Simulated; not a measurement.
# YCu: a listed cell, distorted in several ways, part 2 of 2

A set of self-consistent runs on YCu under random distortions, further strains and shifts, swapped elements, other functionals, to map its energy surface near the listed cell.

DFT PBE, scalar-relativistic, plane waves, PAW. Earlier steps stand in the parts before.

### 6 Random moves and strain, cell strained

Against the listed cell: strain xx, yy, zz, yz, xz, xy = +3.3, +3.6, +5.6, -3.0, +0.8, +2.1 %; atoms moved by 0.15 Å root mean square, at most 0.15 Å.

Input file input.yaml:

```yaml
crystal:
  lattice:
    - [3.5707807894, 0.071894219, 0.0263854204]
    - [0.071894219, 3.581708434, -0.1037434617]
    - [0.0263854204, -0.1037434617, 3.6526343807]
  atoms:
    - { symbol: "Y", position: [0.0178767892, 0.0136577282, -0.0370866745] }
    - { symbol: Cu, position: [0.4821232108, 0.4863422718, 0.5370866745] }
basis:
  ecutwfc: 420
kpoints:
  mp_grid: { grid: [10, 10, 10] }
hamiltonian:
  xc: pbe
scf:
  occupations: { method: gaussian, width: 0.1 }
output:
  forces: true
  stress: true
  eigenvalues: true
```

Output, shortened:

```text
Warning: RAYON_NUM_THREADS=1 ignored (pool sized by the plan → 1); use --threads N
[...]
Pseudopotentials: kind: paw
Pseudopotential: Y, paw, valence charge 11, recommended cutoff 420 eV (normal), Y.paw
Pseudopotential: Cu, paw, valence charge 19, recommended cutoff 420 eV (normal), Cu.paw
Functional definition: PBE
[...]
Crystal: 2 atoms, lattice volume = 46.655 Å³
Basis set: ecut = 420 eV, 901 PW (Γ), exchange–correlation on 48×48×50 points (8 copies of the dense FFT grid, shifted against one another)
Bands: 19, of which v1, the nominal top of the filled ones, is band 15 counted from 1 (14 counted from 0)
Symmetry: 1 space group operations
Space group: P1 (ITA 1), of the structure as read, at distance tolerance 3.6e-5 Å
k-points: 504 of 1000 (time reversal used)
[...]
SCF iter   1: F=—  HF=-10474.166820 eV  |F-HF|=—  |Δ(HF+E_count)|=         —  Δρ=2.64e-3  dr2=2.25e-3  ethr=1.77e-3  ⟨swp⟩=5.7  Hψ=40216  notcnv=0
[...]
SCF iter   7: F=-10474.167261 eV  HF=-10474.167261 eV  |F-HF|=6.18e-9  |Δ(HF+E_count)|=   2.22e-8  Δρ=4.26e-6  dr2=9.17e-9  ethr=9.15e-11  ⟨swp⟩=3.8  Hψ=27994  notcnv=0
[...]
SCF converged after 7 iterations
Free energy (F): -10474.167261 eV
[...]
E sigma→0 (E₀):  -10474.164895 eV
Entropy (-TS):   -0.004730 eV (-2.365 meV/atom)
Fermi energy:    10.713283 eV
[...]
--- Forces (eV/Å), atoms counted from 1 ---
  atom   1  Y     -0.27712955    -0.01533723     0.47092781
  atom   2  Cu     0.27710832     0.01532246    -0.47091141
[...]
--- Stress (GPa, compression-positive) ---
       -3.686457      -1.034963      -1.350210
       -1.034963      -3.772800       0.982284
       -1.350210       0.982284      -5.349819
  P = ⅓ Tr σ = -4.2697 GPa (-42.697 kbar)
--- Band table (eV; the first three rows and the last of 504) ---
  k-point 0: bands = ["-101.8993", "-59.2948", "-59.2530", "-59.2437", "-32.2018", "-12.0666", "-12.0429", "-12.0359", "4.6578", "7.4498", "7.5056", "7.9715", "8.0820", "8.0859", "11.0775", "11.2003", "14.7356", "14.8584", "14.9683"]
[...]
```

Run time: 38 s. Hardware: 1 thread of an Arm CPU, shared host; peak memory 0.68 GiB.

Sizes of the forces (eV/Å): Y1 0.55, Cu2 0.55.

### 7 A distortion of lower symmetry

The change: strain xx, yy, zz, yz, xz, xy = +4.9, +1.9, +1.9, +0.0, +0.0, +0.0 %; atoms moved by 0.03 Å root mean square, at most 0.03 Å.

Input file input.yaml:

```yaml
crystal:
  lattice:
    - [3.6281163426, 0.0, 0.0]
    - [0.0, 3.5243728809, 0.0]
    - [0.0, 0.0, 3.5243728809]
  atoms:
    - { symbol: "Y", position: [-0.0086752455, 0.0, 0.0] }
    - { symbol: Cu, position: [0.5086752455, 0.5, 0.5] }
basis:
  ecutwfc: 420
kpoints:
  mp_grid: { grid: [10, 10, 10] }
hamiltonian:
  xc: pbe
scf:
  occupations: { method: gaussian, width: 0.1 }
output:
  forces: true
  stress: true
  eigenvalues: true
  populations: true
```

Output, shortened:

```text
Warning: RAYON_NUM_THREADS=1 ignored (pool sized by the plan → 1); use --threads N
[...]
Pseudopotentials: kind: paw
Pseudopotential: Y, paw, valence charge 11, recommended cutoff 420 eV (normal), Y.paw
Pseudopotential: Cu, paw, valence charge 19, recommended cutoff 420 eV (normal), Cu.paw
Functional definition: PBE
[...]
Crystal: 2 atoms, lattice volume = 45.066 Å³
Basis set: ecut = 420 eV, 881 PW (Γ), exchange–correlation on 50×48×48 points (8 copies of the dense FFT grid, shifted against one another)
Bands: 19, of which v1, the nominal top of the filled ones, is band 15 counted from 1 (14 counted from 0)
Symmetry: 8 space group operations
Space group: P4mm (ITA 99), of the structure as read, at distance tolerance 3.6e-5 Å
k-points: 126 of 1000 (time reversal used)
[...]
SCF converged after 6 iterations
Free energy (F): -10474.306882 eV
[...]
E sigma→0 (E₀):  -10474.304696 eV
Entropy (-TS):   -0.004372 eV (-2.186 meV/atom)
Fermi energy:    11.193979 eV
[...]
--- Forces (eV/Å), atoms counted from 1 ---
  atom   1  Y      0.11972941     0.00000000    -0.00000000
  atom   2  Cu    -0.11972457    -0.00000000     0.00000000
[...]
--- Stress (GPa, compression-positive) ---
       -5.313290       0.000000      -0.000000
        0.000000      -3.178516       0.000000
       -0.000000       0.000000      -3.178516
  P = ⅓ Tr σ = -3.8901 GPa (-38.901 kbar)
--- Band table (eV; the first three rows and the last of 126) ---
  k-point 0: bands = ["-101.4044", "-58.7753", "-58.7646", "-58.7646", "-31.6808", "-11.5326", "-11.5015", "-11.5015", "5.0003", "7.9054", "7.9284", "8.5337", "8.5337", "8.5719", "11.6537", "11.7134", "15.5256", "15.5256", "15.6631"]
[...]
--- Löwdin populations: 2 sites ---
  site symbol       q [e]
     0      Y     11.0869
     1     Cu     18.7017
  spilling = 0.007044 (of n_electrons = 30.000000)
```

Run time: 11 s. Hardware: 1 thread of an Arm CPU, shared host; peak memory 0.38 GiB.

Per atom:

| atom | Löwdin electrons |
| --- | --- |
| Y1 | 11.09 |
| Cu2 | 18.70 |

The Löwdin counts miss 0.21 of the 30 electrons, which the atomic orbitals do not span, so they are no charges.

### 8 One element swapped, cell strained: Y → Sc, first probe

The change: Sc takes all sites of Y, and lengths are scaled by 0.963 as a first guess of the size; strain xx, yy, zz, yz, xz, xy = -1.5, -1.5, -1.5, +0.0, +0.0, +0.0 %.

Input file input.yaml:

```yaml
crystal:
  lattice:
    - [3.2804015514, 0.0, 0.0]
    - [0.0, 3.2804015514, 0.0]
    - [0.0, 0.0, 3.2804015514]
  atoms:
    - { symbol: Sc, position: [0.0, 0.0, 0.0] }
    - { symbol: Cu, position: [0.5, 0.5, 0.5] }
basis:
  ecutwfc: 420
kpoints:
  mp_grid: { grid: [6, 6, 6] }
hamiltonian:
  xc: pbe
scf:
  occupations: { method: gaussian, width: 0.1 }
output:
  forces: true
  stress: true
  eigenvalues: true
```

Output, shortened:

```text
Warning: RAYON_NUM_THREADS=1 ignored (pool sized by the plan → 1); use --threads N
[...]
Pseudopotentials: kind: paw
Pseudopotential: Sc, paw, valence charge 11, recommended cutoff 420 eV (normal), Sc.paw
Pseudopotential: Cu, paw, valence charge 19, recommended cutoff 420 eV (normal), Cu.paw
Functional definition: PBE
[...]
Crystal: 2 atoms, lattice volume = 35.301 Å³
Basis set: ecut = 420 eV, 739 PW (Γ), exchange–correlation on 48×48×48 points (8 copies of the dense FFT grid, shifted against one another)
Bands: 19, of which v1, the nominal top of the filled ones, is band 15 counted from 1 (14 counted from 0)
Symmetry: 48 space group operations
Space group: Pm-3m (ITA 221), of the structure as read, at distance tolerance 3.3e-5 Å
k-points: 20 of 216
[...]
SCF iter   1: F=—  HF=-8761.538369 eV  |F-HF|=—  |Δ(HF+E_count)|=         —  Δρ=1.12e-3  dr2=4.47e-4  ethr=1.77e-3  ⟨swp⟩=3.4  Hψ=1457  notcnv=0
[...]
SCF iter   6: F=-8761.538418 eV  HF=-8761.538418 eV  |F-HF|=4.91e-11  |Δ(HF+E_count)|=  9.60e-10  Δρ=6.91e-7  dr2=3.70e-11  ethr=1.01e-11  ⟨swp⟩=2.4  Hψ=1204  notcnv=0
[...]
SCF converged after 6 iterations
Free energy (F): -8761.538418 eV
[...]
E sigma→0 (E₀):  -8761.536111 eV
Entropy (-TS):   -0.004614 eV (-2.307 meV/atom)
Fermi energy:    12.257389 eV
[...]
--- Forces (eV/Å), atoms counted from 1 ---
  atom   1  Sc    -0.00000000     0.00000000     0.00000000
  atom   2  Cu     0.00000000     0.00000000    -0.00000000
[...]
--- Stress (GPa, compression-positive) ---
       -1.551073      -0.000000       0.000000
       -0.000000      -1.551073      -0.000000
        0.000000       0.000000      -1.551073
  P = ⅓ Tr σ = -1.5511 GPa (-15.511 kbar)
--- Band table (eV; the first three rows and the last of 20) ---
  k-point 0: bands = ["-100.5918", "-57.9489", "-57.9489", "-57.9489", "-37.4280", "-15.9470", "-15.9470", "-15.9470", "5.2971", "8.6006", "8.6006", "9.4248", "9.4248", "9.4248", "12.8480", "12.8480", "15.4019", "15.4019", "15.4019"]
[...]
```

Run time: 1 s. Hardware: 1 thread of an Arm CPU, shared host; peak memory 0.29 GiB.

### 9 One element swapped, cell strained: Y → Sc

input.yaml: that of step 8 with these lines changed.

```diff
@@ -11,3 +11,3 @@
 kpoints:
-  mp_grid: { grid: [6, 6, 6] }
+  mp_grid: { grid: [12, 12, 12] }
 hamiltonian:
```

Output, shortened:

```text
Warning: RAYON_NUM_THREADS=1 ignored (pool sized by the plan → 1); use --threads N
[...]
Pseudopotentials: kind: paw
Pseudopotential: Sc, paw, valence charge 11, recommended cutoff 420 eV (normal), Sc.paw
Pseudopotential: Cu, paw, valence charge 19, recommended cutoff 420 eV (normal), Cu.paw
Functional definition: PBE
[...]
Crystal: 2 atoms, lattice volume = 35.301 Å³
Basis set: ecut = 420 eV, 739 PW (Γ), exchange–correlation on 48×48×48 points (8 copies of the dense FFT grid, shifted against one another)
Bands: 19, of which v1, the nominal top of the filled ones, is band 15 counted from 1 (14 counted from 0)
Symmetry: 48 space group operations
Space group: Pm-3m (ITA 221), of the structure as read, at distance tolerance 3.3e-5 Å
k-points: 84 of 1728
[...]
SCF iter   1: F=—  HF=-8761.556753 eV  |F-HF|=—  |Δ(HF+E_count)|=         —  Δρ=2.70e-3  dr2=2.56e-3  ethr=1.77e-3  ⟨swp⟩=3.2  Hψ=6095  notcnv=0
[...]
SCF iter   6: F=-8761.556109 eV  HF=-8761.556109 eV  |F-HF|=1.78e-9  |Δ(HF+E_count)|=   1.65e-8  Δρ=3.29e-6  dr2=4.56e-9  ethr=3.33e-10  ⟨swp⟩=5.1  Hψ=6622  notcnv=0
[...]
SCF converged after 6 iterations
Free energy (F): -8761.556109 eV
[...]
E sigma→0 (E₀):  -8761.554280 eV
Entropy (-TS):   -0.003658 eV (-1.829 meV/atom)
Fermi energy:    12.300829 eV
[...]
--- Forces (eV/Å), atoms counted from 1 ---
  atom   1  Sc    -0.00000000     0.00000000    -0.00000000
  atom   2  Cu     0.00000000     0.00000000    -0.00000000
[...]
--- Stress (GPa, compression-positive) ---
       -1.779651       0.000000       0.000000
       -0.000000      -1.779651       0.000000
       -0.000000       0.000000      -1.779651
  P = ⅓ Tr σ = -1.7797 GPa (-17.797 kbar)
--- Band table (eV; the first three rows and the last of 84) ---
  k-point 0: bands = ["-100.6254", "-57.9809", "-57.9809", "-57.9809", "-37.4714", "-15.9877", "-15.9877", "-15.9877", "5.2971", "8.5806", "8.5806", "9.4002", "9.4002", "9.4002", "12.8245", "12.8245", "15.3676", "15.3676", "15.3676"]
[...]
```

Wall time 2.7 s (1 thread of an Arm CPU, shared host); peak memory 0.34 GiB.

### 10 Summary of results

What follows sums up all 2 parts.

| step | case | energy (meV/atom) | pressure (GPa) | largest force (eV/Å) | gap on the mesh (eV) |
| --- | --- | --- | --- | --- | --- |
| 2 | a distortion that keeps the symmetry | +0.0 | 10.9 | 0.00 | 0.00 |
| 3 | random moves and strain, cell strained | -52.8* | -2.6 | 0.26 | 0.00 |
| 4 | functional and cell changed: r2SCAN | n/a | 8.0 | 0.00 | 0.00 |
| 5 | functional and cell changed: LDA | n/a | -6.2 | 0.00 | 0.00 |
| 6 | random moves and strain, cell strained | +19.7* | -4.3 | 0.55 | 0.00 |
| 7 | a distortion of lower symmetry | -50.2* | -3.9 | 0.12 | 0.00 |
| 9 | one element swapped, cell strained: Y → Sc | n/a | -1.8 | 0.00 | 0.00 |

Energies are counted from step 2, with the smearing taken to zero; a star marks another k mesh, which can shift energies by itself, so starred rows don't rank against the others. Other atoms or functionals have another zero of energy (n/a). A gap of 0.00 means none on the mesh at this level.

**Reading.** Among the distorted cells of the listed formula and level the largest force, 0.55 eV/Å, comes in step 6, shared by 2 atoms. The pressure is 10.9 GPa in the smallest cell and -4.3 GPa in the largest; between them shape and moved atoms count too. The distorted cells of the listed formula and level show no gap on the mesh.
